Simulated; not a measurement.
**BGeH₄ (doublet): from Hartree-Fock to the top rungs at distance Ge1–B2 = 2.130 Å, cc-pVDZ**

Aim: climb from Hartree-Fock through coupled cluster and multireference methods for BGeH₄ (doublet) at one geometry and basis, and see what each rung misses.

Method: cc-pVDZ, core rule «outside noble gas», up to 15 orbitals frozen; program: unnamed code, Gaussian basis.

The runs, in order: UHF; CCSD(T) on ROHF; CCSD(T) on UHF; BCCD(T) on ROHF; CISD; CCSDT(Q) on ROHF; CCSDT(Q) on UHF; CASSCF and MRCISD+Q, 3 electrons in 3 orbitals; CASSCF and NEVPT2, 3 electrons in 3 orbitals; CASSCF and MRCISD+Q, 9 electrons in 9 orbitals; CASSCF and NEVPT2, 9 electrons in 9 orbitals.

19 further runs of the same task are left out: 1 for a mislabelled method, 15 that didn't finish, 3 set aside as unsound or not needed.

**1. The geometry**

The geometry derives from a PBE0/def2-TZVP stationary point (not a proven minimum). One bond is set to the value named and the two fragments are kept rigid. No spin-orbit coupling is included. The filled d shell of Ge may be among the frozen orbitals whatever the setting's name suggests; the logs give the count.

6 atoms, charge 0, spin multiplicity 2.

Atoms are counted from 1 here; the program's logs count them from 0.

Bond lengths: Ge1–B2 2.130 Å, Ge1–H3 1.536 Å, Ge1–H4 1.536 Å, B2–H5 1.193 Å, B2–H6 1.193 Å. Angles: B2–Ge1–H3 125.2°, B2–Ge1–H4 125.2°, H3–Ge1–H4 109.7°, Ge1–B2–H5 119.1°, Ge1–B2–H6 119.1°, H5–B2–H6 121.9°.

In the tables R marks a restricted open-shell determinant and U an unrestricted one; 'frontier' is the active space of 9 electrons in 9 orbitals; 'pair' is the active space of 3 electrons in 3 orbitals; energies count from the table's Hartree-Fock row.

**2. UHF**

in.yaml reads:

```yaml
crystal:
  periodic: [false, false, false]
  atoms:
    - {symbol: Ge, position_ang: [0.000000, 0.000000, 0.305271]}
    - {symbol: B, position_ang: [0.000000, 0.000000, -1.824729]}
    - {symbol: H, position_ang: [0.000000, 1.255258, 1.189918]}
    - {symbol: H, position_ang: [0.000000, -1.255258, 1.189918]}
    - {symbol: H, position_ang: [0.000000, 1.042369, -2.404138]}
    - {symbol: H, position_ang: [0.000000, -1.042369, -2.404138]}
basis:
  gaussian: {orbitals: cc-pVDZ}
magnetization: {spin_polarized: true, initial_magnetization: 1}
hamiltonian: {xc: hf}
output: {orbitals: {seedname: orbitals}}
```

The run is started by

```console
> dft run in.yaml --threads 1 --pin off --events-out ev --progress --plain --max-ram 2393MiB
```

What it wrote:

```text
Functional definition: HF
  name "HF"
  cite "Fock, Z. Phys. 61, 126 (1930) doi:10.1007/BF01340294"
  parent pbe
  exchange = exact_x
  correlation = 0
630 factors; integrals over basis functions are off by at most 1.1e-3 eV
mean field evaluation 1: about -57204.9016 eV, gradient 9.5e0 eV
mean field evaluation 2: about -57204.9236 eV, gradient 9.6e0 eV
mean field evaluation 4: about -57206.0001 eV, gradient 1.2e0 eV
mean field evaluation 8: about -57206.0653 eV, gradient 1.0e-1 eV
mean field -57206.06567568 eV, -2102.2841379171 hartree, gradient 1.1e-5 eV, S^2 0.762783; 0 other end points of the search recorded, 0 dependent functions left out
reference -57206.06567568 eV, -2102.2841379171 hartree; 21, 20 occupied and 40, 41 virtual orbitals, 630 factors
Total energy: -57206.06567568 eV, -2102.2841379171 hartree
```

Wall time 0.96 s (1 thread of Arm Neoverse V1, shared host).

From the report: ⟨S²⟩ of the determinant 0.763 (pure doublet: 0.75).

**3. CCSD(T) on ROHF**

in.yaml, as its differences from that of step 2:

```diff
@@ -11,4 +11,4 @@
   gaussian: {orbitals: cc-pVDZ}
-magnetization: {spin_polarized: true, initial_magnetization: 1}
-hamiltonian: {xc: hf}
-output: {orbitals: {seedname: orbitals}}
+magnetization: {spin_polarized: false, initial_magnetization: 1}
+correlation: {method: ccsd_t, electrons: outside_noble_gas}
+output: {forces: true}
```

Launched as before.

What it wrote:

```text
Functional definition: HF
  name "HF"
  cite "Fock, Z. Phys. 61, 126 (1930) doi:10.1007/BF01340294"
  parent pbe
  exchange = exact_x
  correlation = 0
630 factors; integrals over basis functions are off by at most 1.1e-3 eV
mean field evaluation 1: about -57204.9020 eV, gradient 1.3e1 eV
mean field evaluation 2: about -57204.9235 eV, gradient 1.3e1 eV
mean field evaluation 4: about -57205.9559 eV, gradient 1.4e0 eV
mean field evaluation 8: about -57205.9853 eV, gradient 2.7e-1 eV
mean field evaluation 16: about -57205.9526 eV, gradient 5.1e-1 eV
mean field evaluation 32: about -57202.2552 eV, gradient 1.3e-3 eV
mean field -57205.98701855 eV, -2102.2812473210 hartree, gradient 8.6e-6 eV, S^2 0.750000; 0 other end points of the search recorded, 0 dependent functions left out
15 core orbitals not correlated: weight in the atoms' cores, before any rotation towards them, 0.999 or more for the frozen orbitals, at most 0.000 for the correlated occupied ones
reference -57205.98701855 eV, -2102.2812473210 hartree; 6, 5 occupied and 40, 41 virtual orbitals, 630 factors
second order -4.63711417 eV of doubles, -0.04088291 eV of singles
cycle   1  -5.46793697 eV  change   -7.9e-1 eV  update   6.8e-2
cycle   2  -5.74543504 eV  change   -2.8e-1 eV  update   2.4e-2
cycle   3  -5.76208080 eV  change   -1.7e-2 eV  update   9.1e-3
cycle   4  -5.75932694 eV  change    2.8e-3 eV  update   4.9e-3
cycle   5  -5.75859673 eV  change    7.3e-4 eV  update   2.4e-3
cycle   6  -5.75880539 eV  change   -2.1e-4 eV  update   7.0e-4
cycle   7  -5.75890009 eV  change   -9.5e-5 eV  update   2.3e-4
cycle   8  -5.75892699 eV  change   -2.7e-5 eV  update   7.5e-5
cycle   9  -5.75890713 eV  change    2.0e-5 eV  update   2.4e-5
cycle  10  -5.75890445 eV  change    2.7e-6 eV  update   8.3e-6
cycle  11  -5.75890497 eV  change   -5.1e-7 eV  update   3.0e-6
cycle  12  -5.75890455 eV  change    4.2e-7 eV  update   7.6e-7
perturbative correction -0.14976083 eV, -0.0055036091 hartree
the calculation of the forces begins
Total energy: -57211.89568393 eV, -2102.4983867687 hartree
Atom 0 at     0.000000     0.000000     0.305271 Å, force    -0.000000    -0.000000    -1.593243 eV/Å
Atom 1 at     0.000000     0.000000    -1.824729 Å, force     0.000000     0.000000     1.757077 eV/Å
Atom 2 at     0.000000     1.255258     1.189918 Å, force     0.000000     0.159993     0.027106 eV/Å
Atom 3 at     0.000000    -1.255258     1.189918 Å, force     0.000000    -0.159993     0.027106 eV/Å
Atom 4 at     0.000000     1.042369    -2.404138 Å, force    -0.000000     0.355368    -0.109023 eV/Å
Atom 5 at     0.000000    -1.042369    -2.404138 Å, force    -0.000000    -0.355368    -0.109023 eV/Å
Dipole moment:    -0.000000    -0.000000     0.117917 e Å
```

Wall time 7.5 s (1 thread of Arm Neoverse V1, shared host).

From the report: correlation -5.9087 eV; T1 0.020; largest double amplitude 0.05.

**4. CCSD(T) on UHF**

in.yaml, as its differences from that of step 3:

```diff
@@ -11,3 +11,3 @@
   gaussian: {orbitals: cc-pVDZ}
-magnetization: {spin_polarized: false, initial_magnetization: 1}
+magnetization: {spin_polarized: true, initial_magnetization: 1}
 correlation: {method: ccsd_t, electrons: outside_noble_gas}
```

Same command.

What it wrote:

```text
Functional definition: HF
  name "HF"
  cite "Fock, Z. Phys. 61, 126 (1930) doi:10.1007/BF01340294"
  parent pbe
  exchange = exact_x
  correlation = 0
630 factors; integrals over basis functions are off by at most 1.1e-3 eV
mean field evaluation 1: about -57204.9016 eV, gradient 9.5e0 eV
mean field evaluation 2: about -57204.9236 eV, gradient 9.6e0 eV
mean field evaluation 4: about -57206.0001 eV, gradient 1.2e0 eV
mean field evaluation 8: about -57206.0653 eV, gradient 1.0e-1 eV
mean field evaluation 16: about -57205.9722 eV, gradient 1.2e0 eV
mean field evaluation 32: about -57202.3093 eV, gradient 4.5e-2 eV
mean field -57206.06567568 eV, -2102.2841379171 hartree, gradient 5.3e-6 eV, S^2 0.762783; 0 other end points of the search recorded, 0 dependent functions left out
15 core orbitals not correlated: weight in the atoms' cores, before any rotation towards them, 0.999 or more for the frozen orbitals, at most 0.000 for the correlated occupied ones
reference -57206.06567568 eV, -2102.2841379171 hartree; 6, 5 occupied and 40, 41 virtual orbitals, 630 factors
second order -4.58625076 eV of doubles, -0.00000000 eV of singles
cycle   1  -5.37792053 eV  change   -7.9e-1 eV  update   7.0e-2
cycle   2  -5.66775360 eV  change   -2.9e-1 eV  update   2.7e-2
cycle   3  -5.68733884 eV  change   -2.0e-2 eV  update   1.1e-2
cycle   4  -5.68443185 eV  change    2.9e-3 eV  update   6.1e-3
cycle   5  -5.68419152 eV  change    2.4e-4 eV  update   2.7e-3
cycle   6  -5.68442459 eV  change   -2.3e-4 eV  update   8.1e-4
cycle   7  -5.68447916 eV  change   -5.5e-5 eV  update   3.1e-4
cycle   8  -5.68450261 eV  change   -2.3e-5 eV  update   1.1e-4
cycle   9  -5.68446780 eV  change    3.5e-5 eV  update   3.3e-5
cycle  10  -5.68446396 eV  change    3.8e-6 eV  update   1.0e-5
cycle  11  -5.68446514 eV  change   -1.2e-6 eV  update   3.6e-6
cycle  12  -5.68446485 eV  change    2.8e-7 eV  update   1.0e-6
perturbative correction -0.14714788 eV, -0.0054075849 hartree
the calculation of the forces begins
Total energy: -57211.89728841 eV, -2102.4984457324 hartree
Atom 0 at     0.000000     0.000000     0.305271 Å, force    -0.000000    -0.000000    -1.592631 eV/Å
Atom 1 at     0.000000     0.000000    -1.824729 Å, force     0.000000     0.000000     1.758529 eV/Å
Atom 2 at     0.000000     1.255258     1.189918 Å, force     0.000000     0.159803     0.026438 eV/Å
Atom 3 at     0.000000    -1.255258     1.189918 Å, force     0.000000    -0.159803     0.026438 eV/Å
Atom 4 at     0.000000     1.042369    -2.404138 Å, force    -0.000000     0.354988    -0.109387 eV/Å
Atom 5 at     0.000000    -1.042369    -2.404138 Å, force    -0.000000    -0.354988    -0.109387 eV/Å
Dipole moment:    -0.000000     0.000000     0.116889 e Å
```

Run time: 8.5 s. Hardware: 1 thread of Arm Neoverse V1, shared host.

From the report: ⟨S²⟩ of the determinant 0.763 (pure doublet: 0.75); correlation -5.8316 eV; T1 0.020; largest double amplitude 0.05.

**5. BCCD(T) on ROHF**

in.yaml, as its differences from that of step 4:

```diff
@@ -11,4 +11,3 @@
   gaussian: {orbitals: cc-pVDZ}
-magnetization: {spin_polarized: true, initial_magnetization: 1}
-correlation: {method: ccsd_t, electrons: outside_noble_gas}
-output: {forces: true}
+magnetization: {spin_polarized: false, initial_magnetization: 1}
+correlation: {method: bccd_t, electrons: outside_noble_gas}
```

Launched as before.

What it wrote:

```text
Functional definition: HF
  name "HF"
  cite "Fock, Z. Phys. 61, 126 (1930) doi:10.1007/BF01340294"
  parent pbe
  exchange = exact_x
  correlation = 0
630 factors; integrals over basis functions are off by at most 1.1e-3 eV
mean field evaluation 1: about -57204.9020 eV, gradient 1.3e1 eV
mean field evaluation 2: about -57204.9235 eV, gradient 1.3e1 eV
mean field evaluation 4: about -57205.9559 eV, gradient 1.4e0 eV
mean field evaluation 8: about -57205.9853 eV, gradient 2.7e-1 eV
mean field evaluation 16: about -57205.9526 eV, gradient 5.1e-1 eV
mean field evaluation 32: about -57202.2552 eV, gradient 1.3e-3 eV
mean field -57205.98701855 eV, -2102.2812473210 hartree, gradient 8.6e-6 eV, S^2 0.750000; 0 other end points of the search recorded, 0 dependent functions left out
15 core orbitals not correlated: weight in the atoms' cores, before any rotation towards them, 0.999 or more for the frozen orbitals, at most 0.000 for the correlated occupied ones
reference -57205.98701855 eV, -2102.2812473210 hartree; 6, 5 occupied and 40, 41 virtual orbitals, 630 factors
second order -4.63711417 eV of doubles, -0.04088291 eV of singles
cycle   1  -5.48171721 eV  change   -8.0e-1 eV  update   6.8e-2
cycle   2  -5.74401794 eV  change   -2.6e-1 eV  update   2.4e-2
cycle   3  -5.76003829 eV  change   -1.6e-2 eV  update   9.7e-3
cycle   4  -5.75523876 eV  change    4.8e-3 eV  update   5.5e-3
cycle   5  -5.75309386 eV  change    2.1e-3 eV  update   2.9e-3
cycle   6  -5.75269670 eV  change    4.0e-4 eV  update   9.0e-4
cycle   7  -5.75293650 eV  change   -2.4e-4 eV  update   2.8e-4
cycle   8  -5.75300761 eV  change   -7.1e-5 eV  update   9.3e-5
cycle   9  -5.75296626 eV  change    4.1e-5 eV  update   3.1e-5
cycle  10  -5.75295774 eV  change    8.5e-6 eV  update   1.0e-5
perturbative correction -0.15652644 eV, -0.0057522405 hartree
Total energy: -57211.89650273 eV, -2102.4984168590 hartree
```

Run time: 3.9 s. Hardware: 1 thread of Arm Neoverse V1, shared host.

From the report: correlation -5.9095 eV; largest double amplitude 0.04.

**6. CISD**

in.yaml, as its differences from that of step 5:

```diff
@@ -12,2 +12,2 @@
 magnetization: {spin_polarized: false, initial_magnetization: 1}
-correlation: {method: bccd_t, electrons: outside_noble_gas}
+correlation: {active_space: {ras: {orbitals: [5, 1, 40], electrons: 11, max_holes: 2, max_particles: 2}, fixed_orbitals: true}}
```

Same command.

What it wrote:

```text
Functional definition: HF
  name "HF"
  cite "Fock, Z. Phys. 61, 126 (1930) doi:10.1007/BF01340294"
  parent pbe
  exchange = exact_x
  correlation = 0
630 factors; integrals over basis functions are off by at most 1.1e-3 eV
mean field evaluation 1: about -57204.9020 eV, gradient 1.3e1 eV
mean field evaluation 2: about -57204.9235 eV, gradient 1.3e1 eV
mean field evaluation 4: about -57205.9559 eV, gradient 1.4e0 eV
mean field evaluation 8: about -57205.9853 eV, gradient 2.7e-1 eV
mean field -57205.98701855 eV, -2102.2812473210 hartree, gradient 8.6e-6 eV, S^2 0.750000; 0 other end points of the search recorded, 0 dependent functions left out
reference -57205.98701855 eV, -2102.2812473210 hartree; 21, 20 occupied and 40, 41 virtual orbitals, 630 factors
state -57211.30349765 eV, -2102.4766243244 hartree
Total energy: -57211.30349765 eV, -2102.4766243244 hartree
```

Run time: 3.3 s. Hardware: 1 thread of Arm Neoverse V1, shared host.

From the report: 30,034 determinants.

**7. CCSDT(Q) on ROHF**

in.yaml, as its differences from that of step 6:

```diff
@@ -12,2 +12,2 @@
 magnetization: {spin_polarized: false, initial_magnetization: 1}
-correlation: {active_space: {ras: {orbitals: [5, 1, 40], electrons: 11, max_holes: 2, max_particles: 2}, fixed_orbitals: true}}
+correlation: {method: ccsdt_q, electrons: outside_noble_gas}
```

Same command.

What it wrote:

```text
Functional definition: HF
  name "HF"
  cite "Fock, Z. Phys. 61, 126 (1930) doi:10.1007/BF01340294"
  parent pbe
  exchange = exact_x
  correlation = 0
1188 factors; integrals over basis functions are off by at most 2.1e-7 eV
mean field evaluation 1: about -57204.8977 eV, gradient 1.3e1 eV
mean field evaluation 2: about -57204.9226 eV, gradient 1.3e1 eV
mean field evaluation 4: about -57205.9560 eV, gradient 1.4e0 eV
mean field evaluation 8: about -57205.9854 eV, gradient 2.7e-1 eV
mean field evaluation 16: about -57205.8088 eV, gradient 4.8e0 eV
mean field evaluation 32: about -57202.2553 eV, gradient 8.6e-3 eV
mean field -57205.98710923 eV, -2102.2812506535 hartree, gradient 2.6e-6 eV, S^2 0.750000; 0 other end points of the search recorded, 0 dependent functions left out
15 core orbitals not correlated: weight in the atoms' cores, before any rotation towards them, 0.999 or more for the frozen orbitals, at most 0.000 for the correlated occupied ones
reference -57205.98710923 eV, -2102.2812506535 hartree; 6, 5 occupied and 40, 41 virtual orbitals, 1188 factors
second order -4.63714925 eV of doubles, -0.04088278 eV of singles
cycle   1  -5.46793082 eV  change   -7.9e-1 eV  update   7.6e-2
cycle   2  -5.87834535 eV  change   -4.1e-1 eV  update   3.2e-2
cycle   3  -5.94010406 eV  change   -6.2e-2 eV  update   1.5e-2
cycle   4  -5.94048153 eV  change   -3.8e-4 eV  update   7.4e-3
cycle   5  -5.94233429 eV  change   -1.9e-3 eV  update   3.5e-3
cycle   6  -5.94061606 eV  change    1.7e-3 eV  update   1.7e-3
cycle   7  -5.94038765 eV  change    2.3e-4 eV  update   5.8e-4
cycle   8  -5.94085197 eV  change   -4.6e-4 eV  update   2.6e-4
cycle   9  -5.94087317 eV  change   -2.1e-5 eV  update   1.0e-4
cycle  10  -5.94071773 eV  change    1.6e-4 eV  update   4.4e-5
cycle  11  -5.94072354 eV  change   -5.8e-6 eV  update   2.0e-5
cycle  12  -5.94073850 eV  change   -1.5e-5 eV  update   8.0e-6
cycle  13  -5.94074993 eV  change   -1.1e-5 eV  update   3.6e-6
cycle  14  -5.94075363 eV  change   -3.7e-6 eV  update   1.3e-6
cycle  15  -5.94075300 eV  change    6.2e-7 eV  update   5.3e-7
cycle  16  -5.94075212 eV  change    8.8e-7 eV  update   2.6e-7
perturbative correction -0.00588268 eV, -0.0002161844 hartree
Total energy: -57211.93374403 eV, -2102.4997854516 hartree
```

Wall time 74 s (1 thread of Arm Neoverse V1, shared host); peak memory 0.95 GiB.

From the report: correlation -5.9466 eV; T1 0.020; largest double amplitude 0.05.

**8. CCSDT(Q) on UHF**

in.yaml, as its differences from that of step 7:

```diff
@@ -11,3 +11,3 @@
   gaussian: {orbitals: cc-pVDZ}
-magnetization: {spin_polarized: false, initial_magnetization: 1}
+magnetization: {spin_polarized: true, initial_magnetization: 1}
 correlation: {method: ccsdt_q, electrons: outside_noble_gas}
```

Same command.

What it wrote:

```text
Functional definition: HF
  name "HF"
  cite "Fock, Z. Phys. 61, 126 (1930) doi:10.1007/BF01340294"
  parent pbe
  exchange = exact_x
  correlation = 0
1188 factors; integrals over basis functions are off by at most 2.1e-7 eV
mean field evaluation 1: about -57204.8974 eV, gradient 9.5e0 eV
mean field evaluation 2: about -57204.9227 eV, gradient 9.6e0 eV
mean field evaluation 4: about -57206.0002 eV, gradient 1.2e0 eV
mean field evaluation 8: about -57206.0654 eV, gradient 1.0e-1 eV
mean field evaluation 16: about -57205.9666 eV, gradient 1.2e0 eV
mean field evaluation 32: about -57202.3094 eV, gradient 4.4e-2 eV
mean field -57206.06576618 eV, -2102.2841412431 hartree, gradient 5.7e-6 eV, S^2 0.762783; 0 other end points of the search recorded, 0 dependent functions left out
15 core orbitals not correlated: weight in the atoms' cores, before any rotation towards them, 0.999 or more for the frozen orbitals, at most 0.000 for the correlated occupied ones
reference -57206.06576618 eV, -2102.2841412431 hartree; 6, 5 occupied and 40, 41 virtual orbitals, 1188 factors
second order -4.58628583 eV of doubles, -0.00000000 eV of singles
cycle   1  -5.37791453 eV  change   -7.9e-1 eV  update   7.8e-2
cycle   2  -5.79833976 eV  change   -4.2e-1 eV  update   3.3e-2
cycle   3  -5.86231381 eV  change   -6.4e-2 eV  update   1.6e-2
cycle   4  -5.86409127 eV  change   -1.8e-3 eV  update   8.9e-3
cycle   5  -5.86583360 eV  change   -1.7e-3 eV  update   4.0e-3
cycle   6  -5.86407381 eV  change    1.8e-3 eV  update   1.8e-3
cycle   7  -5.86391973 eV  change    1.5e-4 eV  update   6.4e-4
cycle   8  -5.86443061 eV  change   -5.1e-4 eV  update   3.0e-4
cycle   9  -5.86444084 eV  change   -1.0e-5 eV  update   1.2e-4
cycle  10  -5.86426482 eV  change    1.8e-4 eV  update   5.3e-5
cycle  11  -5.86427666 eV  change   -1.2e-5 eV  update   2.4e-5
cycle  12  -5.86429554 eV  change   -1.9e-5 eV  update   1.0e-5
cycle  13  -5.86430932 eV  change   -1.4e-5 eV  update   4.5e-6
cycle  14  -5.86431352 eV  change   -4.2e-6 eV  update   1.7e-6
cycle  15  -5.86431260 eV  change    9.3e-7 eV  update   7.4e-7
cycle  16  -5.86431139 eV  change    1.2e-6 eV  update   3.8e-7
cycle  17  -5.86431111 eV  change    2.8e-7 eV  update   1.8e-7
perturbative correction -0.00614118 eV, -0.0002256843 hartree
Total energy: -57211.93621847 eV, -2102.4998763856 hartree
```

It took 62 s on 1 thread of Arm Neoverse V1, shared host; peak memory 0.72 GiB.

From the report: ⟨S²⟩ of the determinant 0.763 (pure doublet: 0.75); correlation -5.8705 eV; T1 0.021; largest double amplitude 0.06.

(Continued in part 2 of 2.)
